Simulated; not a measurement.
# SiC2N4: a listed cell, distorted in several ways, part 2 of 2

A set of self-consistent runs on SiC2N4 under random distortions, further strains and shifts, distortions that keep the symmetry, to map its energy surface near the listed cell.

DFT PBE, scalar-relativistic, plane waves, PAW.

## 5. Changing settings: starting moments, spin_polarized true

The input, input.yaml:

```yaml
crystal:
  lattice:
    - [6.00494909, 0.0, 0.0]
    - [0.0, 6.00494909, 0.0]
    - [0.0, 0.0, 6.00494909]
  atoms:
    - { symbol: Si, position: [0.0, 0.0, 0.0], spin: 0.2 }
    - { symbol: Si, position: [0.5, 0.5, 0.5], spin: 0.2 }
    - { symbol: C, position: [0.75, 0.75, 0.75], spin: 0.2 }
    - { symbol: C, position: [0.75, 0.25, 0.25], spin: 0.2 }
    - { symbol: C, position: [0.25, 0.25, 0.75], spin: 0.2 }
    - { symbol: C, position: [0.25, 0.75, 0.25], spin: 0.2 }
    - { symbol: "N", position: [0.8715124654, 0.8715124654, 0.8715124654], spin: 0.2 }
    - { symbol: "N", position: [0.6284875346, 0.3715124654, 0.3715124654], spin: 0.2 }
    - { symbol: "N", position: [0.1284875346, 0.1284875346, 0.8715124654], spin: 0.2 }
    - { symbol: "N", position: [0.3715124654, 0.6284875346, 0.3715124654], spin: 0.2 }
    - { symbol: "N", position: [0.8715124654, 0.1284875346, 0.1284875346], spin: 0.2 }
    - { symbol: "N", position: [0.6284875346, 0.6284875346, 0.6284875346], spin: 0.2 }
    - { symbol: "N", position: [0.1284875346, 0.8715124654, 0.1284875346], spin: 0.2 }
    - { symbol: "N", position: [0.3715124654, 0.3715124654, 0.6284875346], spin: 0.2 }
basis:
  ecutwfc: 420
kpoints:
  mp_grid: { grid: [4, 4, 4] }
hamiltonian:
  xc: pbe
scf:
  occupations: { method: gaussian, width: 0.02 }
output:
  forces: true
  eigenvalues: true
  stress: true
magnetization:
  spin_polarized: true
```

Command:

```sh
$ dft run input.yaml --threads 2 --pin off --max-ram 2662MiB --backend cpu --events-out ev --progress --plain --runs-dir out
```

Log:

```text
Warning: RAYON_NUM_THREADS=2 ignored (pool sized by the plan → 2); use --threads N
Engine: dft, x86_64-unknown-linux-gnu
Pseudopotentials: kind: paw
Pseudopotential: Si, paw, valence charge 4, recommended cutoff 420 eV (normal), Si.paw
Pseudopotential: C, paw, valence charge 4, recommended cutoff 420 eV (normal), C.paw
Pseudopotential: N, paw, valence charge 5, recommended cutoff 420 eV (normal), N.paw
Functional definition: PBE
  parameter kappa = 0.804
  parameter beta = 0.06672455060314922
  exchange = pbe_x(kappa = kappa, mu = beta*pi^2/3)
  correlation = pbe_c(beta = beta)
Crystal: 14 atoms, lattice volume = 216.535 Å³
Basis set: ecut = 420 eV, 4169 PW (Γ), exchange–correlation on 90×90×90 points (8 copies of the dense FFT grid, shifted against one another)
Bands: 48, of which v1, the nominal top of the filled ones, is band 32 counted from 1 (31 counted from 0)
Symmetry: 48 space group operations
Space group: Pn-3m (ITA 224), of the structure as read, at distance tolerance 6.0e-5 Å
Magnetic group: BNS 224.110 (UNI 1612), of the structure as read, at distance tolerance 6.0e-5 Å
k-points: 10 of 64
Non-local potential: Si, projectors of the file, l = 0: 2, l = 1: 2, l = 2: 2
Non-local potential: C, projectors of the file, l = 0: 2, l = 1: 2, l = 2: 1
Non-local potential: N, projectors of the file, l = 0: 2, l = 1: 2, l = 2: 1
PAW form: soft (Blöchl's): semilocal exchange-correlation on the pseudo side does not see the compensation charge
PAW one-centre angular grid: Si, 110 points (default); XC on 64 Gauss nodes
PAW one-centre angular grid: C, 110 points (default); XC on 64 Gauss nodes
PAW one-centre angular grid: N, 110 points (default); XC on 64 Gauss nodes
Initial density: superposition of atomic densities (chi_scale 0.1, normalization cell, long waves kept (reshape's long-wave potential 0.01 eV rms))
Starting moments: Σ|m| = 2.8 μB on 14 of 14 sites
Initial wavefunctions: pseudopotential atomic-orbital guess
Functional: x = pbe(κ = 0.804, μ = 0.2195149727645171), c = pbe(β = 0.06672455060314922)
SCF iter   1: F=—  HF=-5346.434947 eV  |F-HF|=—  |Δ(HF+E_count)|=         —  Δρ=1.10e-1 (↑9.62e-2 ↓1.10e-1)  dr2=1.03e2  dr2_m=3.37e-1  M=0.000 μB ∫|m|=0.099 μB  β_m=0.30  ethr=3.10e-3  ⟨swp⟩=6.7  Hψ=4984  notcnv=0  defer=34
preconditioner: auto → Resta (q_TF=auto, 2.227 Å⁻¹)  ε∞=2.3  [insulator: Δε(μ)=5.275 eV  Ē_g=17.464 eV  σ=0.020 eV  W_gap=1.00  n_scr=32 (ndim 8)  ℏωp=20.2 eV  f_vac=0.188  D(μ)=0.00/eV (n_scr^D=0)  ε∞_Penn≈2.3]
spin=Collinear: Resta preconditioning applied to the charge; magnetization (m = ρ↑ − ρ↓) channel mixes plain (no charge-response kernel on spin).
SCF iter   2: F=—  HF=-5322.023757 eV  |F-HF|=—  |Δ(HF+E_count)|=    2.44e1  Δρ=4.72e-2 (↑3.74e-2 ↓4.72e-2)  dr2=1.37e1  dr2_m=1.65e-1  M=0.000 μB ∫|m|=0.068 μB  β_m=0.30  ethr=3.10e-3  ⟨swp⟩=3.4  Hψ=2450  notcnv=0  defer=164
SCF iter   3: F=—  HF=-5318.124461 eV  |F-HF|=—  |Δ(HF+E_count)|=    3.90e0  Δρ=2.50e-2 (↑2.06e-2 ↓2.50e-2)  dr2=3.24e0  dr2_m=8.20e-2  M=0.000 μB ∫|m|=0.051 μB  β_m=0.30  ethr=3.10e-3  ⟨swp⟩=2.4  Hψ=1901  notcnv=0  defer=182
SCF iter   4: F=—  HF=-5316.912920 eV  |F-HF|=—  |Δ(HF+E_count)|=    1.21e0  Δρ=7.12e-3 (↑7.12e-3 ↓6.17e-3)  dr2=1.77e-1  dr2_m=4.01e-2  M=0.000 μB ∫|m|=0.040 μB  β_m=0.30  ethr=3.10e-3  ⟨swp⟩=2.6  Hψ=1594  notcnv=0  defer=182
SCF iter   5: F=—  HF=-5316.914724 eV  |F-HF|=—  |Δ(HF+E_count)|=   1.80e-3  Δρ=5.18e-3 (↑5.18e-3 ↓3.97e-3)  dr2=5.99e-2  dr2_m=2.01e-2  M=0.000 μB ∫|m|=0.030 μB  β_m=0.30  ethr=2.76e-4  ⟨swp⟩=2.2  Hψ=1108  notcnv=0  defer=200
SCF iter   6: F=—  HF=-5316.928302 eV  |F-HF|=—  |Δ(HF+E_count)|=   1.36e-2  Δρ=2.59e-3 (↑2.20e-3 ↓2.59e-3)  dr2=5.17e-3  dr2_m=1.00e-2  M=0.000 μB ∫|m|=0.023 μB  β_m=0.30  ethr=9.36e-5  ⟨swp⟩=2.1  Hψ=1346  notcnv=0  defer=200
Mixer restart at iter 6: flushing history
spin-set hold released at iteration 6 (site moments contracting): the magnetisation degrees of freedom join the quasi-Newton model from the next iteration; the mixer history was flushed
SCF iter   7: F=—  HF=-5316.931596 eV  |F-HF|=—  |Δ(HF+E_count)|=   3.29e-3  Δρ=1.72e-3 (↑1.61e-3 ↓1.72e-3)  dr2=1.94e-3  dr2_m=5.03e-3  M=0.000 μB ∫|m|=0.017 μB  β_m=0.59  ethr=8.08e-6  ⟨swp⟩=2.5  Hψ=1408  notcnv=0  defer=200
SCF iter   8: F=—  HF=-5316.935753 eV  |F-HF|=—  |Δ(HF+E_count)|=   4.16e-3  Δρ=4.92e-4 (↑3.80e-4 ↓4.92e-4)  dr2=1.47e-3  dr2_m=1.21e-4  M=0.000 μB ∫|m|=0.004 μB  β_m=0.52  ethr=3.03e-6  ⟨swp⟩=2.0  Hψ=1352  notcnv=0  defer=200
SCF iter   9: F=—  HF=-5316.935585 eV  |F-HF|=—  |Δ(HF+E_count)|=   1.68e-4  Δρ=7.50e-5 (↑7.50e-5 ↓4.69e-5)  dr2=3.63e-5  dr2_m=1.18e-6  M=0.000 μB ∫|m|=0.001 μB  β_m=0.70  ethr=2.29e-6  ⟨swp⟩=2.2  Hψ=1334  notcnv=0  defer=200
SCF iter  10: F=—  HF=-5316.935519 eV  |F-HF|=—  |Δ(HF+E_count)|=   6.63e-5  Δρ=2.09e-5 (↑2.09e-5 ↓1.75e-5)  dr2=3.40e-6  dr2_m=1.59e-7  M=0.000 μB ∫|m|=0.000 μB  β_m=0.85  ethr=5.67e-8  ⟨swp⟩=2.1  Hψ=1371  notcnv=0  defer=200
SCF iter  11: F=—  HF=-5316.935520 eV  |F-HF|=—  |Δ(HF+E_count)|=   1.11e-6  Δρ=3.71e-6 (↑2.82e-6 ↓3.71e-6)  dr2=1.39e-7  dr2_m=3.30e-9  M=0.000 μB ∫|m|=0.000 μB  β_m=0.83  ethr=5.32e-9  ⟨swp⟩=2.0  Hψ=1226  notcnv=0  defer=200
SCF iter  12: F=—  HF=-5316.935520 eV  |F-HF|=—  |Δ(HF+E_count)|=   1.55e-8  Δρ=6.69e-7 (↑6.28e-7 ↓6.69e-7)  dr2=1.13e-9  dr2_m=2.24e-10  M=0.000 μB ∫|m|=0.000 μB  β_m=0.91  ethr=1.56e-10  ⟨swp⟩=15.8  Hψ=6227  notcnv=0
SCF iter  13: F=-5316.935520 eV  HF=-5316.935520 eV  |F-HF|=4.18e-11  |Δ(HF+E_count)|=  8.82e-10  Δρ=1.67e-7 (↑1.45e-7 ↓1.67e-7)  dr2=1.11e-10  dr2_m=1.46e-11  M=0.000 μB ∫|m|=0.000 μB  ethr=1.76e-12  ⟨swp⟩=2.7  Hψ=1708  notcnv=0
SCF 1 converged in 13 iterations: F = -5316.935520 eV  dr2 = 1.11e-10
WARN: the starting moments were not kept: the SCF closed with an absolute magnetisation of 8.4e-6 μB, where they sum to 2.8 μB in size (14 sites). That is at most 0.1 of that sum. Measured as dr2_m measures the in/out step, that magnetisation stands 5.2e-12 eV from none, at or under the dr2_threshold of 1.0e-7 eV: it is no larger than a step whose dr2_m would equal this threshold. The system may hold no moment; this SCF shows only that its start led to no more than that. To try another start: raise the starting moments (crystal.atoms[].spin, magnetization.per_species, magnetization.initial_magnetization, or on a non-collinear deck that types none of these the spinor_matrix: blocks that start its atoms; where the total moment is fixed, keep their sum and leave initial_magnetization as it is; typed ones take the place of any that the run laid by itself, positive ones on a crystal's lanthanoids without a Hubbard term where scf.initial_density.shell_occupations: [] is typed) or, if the notice of its spin-set hold's release reads "site moments contracting" or "site moments show no strong build", lengthen the hold (scf.mixing.spin_hold: { on: { confirm: 4 } }). Each may lead to a state that holds a moment. A second SCF, from the converged charge density, with the starting moments and any scf.initial_density.shell_occupations laid on it anew, would have followed, and was not run: the deck does not ask for one (magnetization.retry_lost_moments is false, the default). To let it run, set magnetization.retry_lost_moments: true and run the deck again, where that key's refused combinations let it; where memory then withholds it, that run's warning says so.
SCF converged after 13 iterations
Magnetization: 0.0000 μB (32.0000 up, 32.0000 down)
Absolute magnetization: 0.0000 μB (∫|ρ↑−ρ↓|, with the PAW one-centre terms)
Spin contamination: 0.0000 ħ² per cell (⟨S²⟩ above its minimum at these occupations)
Per-site moments (μB) at R_I (Å): [(-1.5930736147636262e-8, 0.5512580012051057), (-1.5930736188912746e-8, 0.551258001205106), (-3.7277676603020043e-7, 0.5213324312466702), (-3.7277676601049913e-7, 0.5213324312466698), (-3.727767660100401e-7, 0.5213324312466698), (-3.7277676601510853e-7, 0.5213324312466698), (2.5242201567044917e-7, 0.5213324312466704), (2.5242201563478633e-7, 0.5213324312466698), (2.5242201569029234e-7, 0.5213324312466701), (2.5242201564396557e-7, 0.5213324312466698), (2.5242201567207224e-7, 0.5213324312466701), (2.524220156184577e-7, 0.5213324312466702), (2.524220156639473e-7, 0.5213324312466701), (2.5242201565050493e-7, 0.5213324312466698)]
Free energy (F): -5316.935520 eV
Harris-Foulkes:  -5316.935520 eV  (|F-HF|=4.18e-11)
Internal energy: -5316.935520 eV  (E = F + TS)
E sigma→0 (E₀):  -5316.935520 eV
Fermi energy:    3.141173 eV
--- Per-component energies (eV) ---
  E_band       = -455.422059
  E_kinetic    = 1591.088035
  E_local      = -4958.743539  (includes V_loc(G=0)·N_el)
  E_nonlocal   = 584.627117
  E_hartree    = 1747.811753
  E_xc         = -799.101987
  E_vxc        = -960.269586  (∫ρ·V_xc dr)
  E_paw        = -2462.354955  (= ΣΔE_a)
  E_vpaw       = -207.748998  (= ΣTr[D̂ρ^β])
  E_aug_tail   = 0.000871  (compensation charges beyond the density's cutoff)
  E_ewald      = -1020.262815
  E_smearing   = -0.000000  (= −TS)
  E_closure    = 0.000000  (closes the sum)
  Σ components = -5316.935520   (vs F -5316.935520, Δ=0.00e0)
--- Forces (eV/Å), atoms counted from 1 ---
  atom   1  Si     0.00000000    -0.00000000     0.00000000
  atom   2  Si     0.00000000    -0.00000000    -0.00000000
  atom   3  C      0.00000000    -0.00000000    -0.00000000
  atom   4  C      0.00000000    -0.00000000     0.00000000
  atom   5  C      0.00000000    -0.00000000     0.00000000
  atom   6  C      0.00000000    -0.00000000    -0.00000000
  atom   7  N    -19.75026547   -19.75026547   -19.75026547
  atom   8  N     19.75026547   -19.75026547   -19.75026547
  atom   9  N     19.75026547    19.75026547   -19.75026547
  atom  10  N    -19.75026547    19.75026547   -19.75026547
  atom  11  N    -19.75026547    19.75026547    19.75026547
  atom  12  N     19.75026547    19.75026547    19.75026547
  atom  13  N     19.75026547   -19.75026547    19.75026547
  atom  14  N    -19.75026547   -19.75026547    19.75026547
  max |Σ_I F_I| component: 1.42e-14 eV/Å
--- Stress (GPa, compression-positive) ---
       69.984148       0.000000       0.000000
        0.000000      69.984148       0.000000
        0.000000       0.000000      69.984148
  P = ⅓ Tr σ = 69.9841 GPa (699.841 kbar)
--- Band table (eV; the first three rows and the last of 20) ---
  k-point 0 ↑: bands = ["-18.1397", "-17.3603", "-16.5334", "-16.5334", "-16.5334", "-14.9222", "-14.9222", "-14.9222", "-11.7998", "-9.6815", "-8.0555", "-8.0555", "-8.0555", "-6.8689", "-6.8689", "-6.8689", "-4.3720", "-4.3720", "-3.4251", "-3.4251", "-3.4251", "-2.6802", "-2.6802", "-2.6802", "-1.8533", "-1.8533", "-1.6198", "-1.6198", "-1.6198", "1.6170", "1.6170", "1.6170", "4.8876", "4.8876", "4.8876", "4.9879", "4.9879", "5.4039", "8.1093", "8.1093", "8.1093", "9.3182", "9.3182", "9.3182", "10.3055", "10.3055", "11.0837", "11.3453"]
  k-point 1 ↑: bands = ["-18.0681", "-17.5656", "-16.5330", "-16.5330", "-16.2392", "-15.1655", "-14.9225", "-14.9225", "-11.5028", "-10.0823", "-8.0813", "-8.0813", "-7.7511", "-6.9739", "-6.8245", "-6.8245", "-4.2716", "-4.2365", "-3.6146", "-3.4471", "-3.4471", "-3.2231", "-2.9060", "-2.9060", "-1.7692", "-1.6172", "-1.1610", "-1.1610", "-1.1409", "1.0540", "1.1962", "1.1962", "4.8786", "4.9506", "5.3106", "5.3106", "5.5788", "5.7789", "7.6991", "7.7905", "7.7905", "8.2102", "9.5475", "9.5475", "10.3965", "10.5476", "10.9888", "11.0728"]
  k-point 2 ↑: bands = ["-17.8631", "-17.8631", "-16.5326", "-16.5326", "-15.6931", "-15.6931", "-14.9227", "-14.9227", "-10.8254", "-10.8254", "-8.1056", "-8.1056", "-7.2857", "-7.2857", "-6.7808", "-6.7808", "-3.9838", "-3.9838", "-3.8398", "-3.8398", "-3.4773", "-3.4773", "-3.0499", "-3.0499", "-1.6535", "-1.6535", "-0.6486", "-0.6486", "-0.0353", "-0.0353", "0.6810", "0.6810", "4.8930", "4.8930", "5.8066", "5.8066", "6.7057", "6.7057", "6.7958", "6.7958", "7.3727", "7.3727", "10.0066", "10.0066", "10.4782", "10.4782", "10.6390", "10.6390"]
  k-point 9 ↓: bands = ["-18.1044", "-17.3702", "-16.5480", "-16.5480", "-16.5480", "-14.9228", "-14.9228", "-14.9228", "-11.7807", "-9.6818", "-8.0489", "-8.0489", "-8.0489", "-6.9156", "-6.9156", "-6.9156", "-4.0698", "-4.0698", "-3.7157", "-3.7157", "-3.7157", "-2.5675", "-2.5675", "-2.5675", "-1.8698", "-1.8698", "-1.4938", "-1.4938", "-1.4938", "1.5736", "1.5736", "1.5736", "4.6653", "4.6653", "4.6653", "5.2425", "5.2425", "7.8709", "7.8709", "7.8709", "8.1494", "8.1494", "8.1494", "9.1322", "9.1322", "9.1322", "9.4219", "10.6783"]
```

It took 5.4 s on 2 threads of an x86-64 CPU, shared host; peak memory 0.61 GiB.

| run | ending | energy change | pressure (GPa) | gap (eV) | force (eV/Å) | cycles | time |
| --- | --- | --- | --- | --- | --- | --- | --- |
| step 4 | converged | 0 | 70.0 | 3.05 | 34.21 | 8 | 1.9 s |
| variant | converged | 0.0 meV/atom | 70.0 | 3.05 | 34.21 | 13 | 5.4 s |

With the changed spin polarisation the energy stays within 0.5 meV/atom: no moment survives, so both runs end on the same non-magnetic state.

## 6. Summary of results

This closing draws on all 2 parts.

| step | case | energy (meV/atom) | pressure (GPa) | largest force (eV/Å) | gap on the mesh (eV) |
| --- | --- | --- | --- | --- | --- |
|  | listed cell, run earlier | 0 | 43.2 | 8.96 | 4.22 |
| 2 | a random distortion, cell strained | +1669.9 | 52.4 | 47.69 | 0.22 |
| 3 | a distortion of lower symmetry | +1743.7 | 58.3 | 47.69 | 2.87 |
| 4 | a distortion that keeps the symmetry | +1810.7 | 70.0 | 34.21 | 3.05 |

Energies are counted from the listed cell, with the smearing taken to zero. 

**Reading.** At the listed geometry the pressure is 43.2 GPa and the largest force 8.96 eV/Å: not this functional's equilibrium. No comparable point lies below the listed cell. The costliest is step 4, at 1811 meV/atom. Among the distorted cells of the listed formula and level the largest force, 47.69 eV/Å, comes in step 3, shared by 2 atoms. Among the distorted cells of the listed formula and level the gap runs from 0.22 eV to 3.05 eV. Where forces pass 15 eV/Å atoms stand far too close, the PAW spheres overlap strongly and those numbers are rough.

These are semilocal Kohn-Sham gaps, which aren't the measured quantity. Such gaps usually fall short of the measured ones.
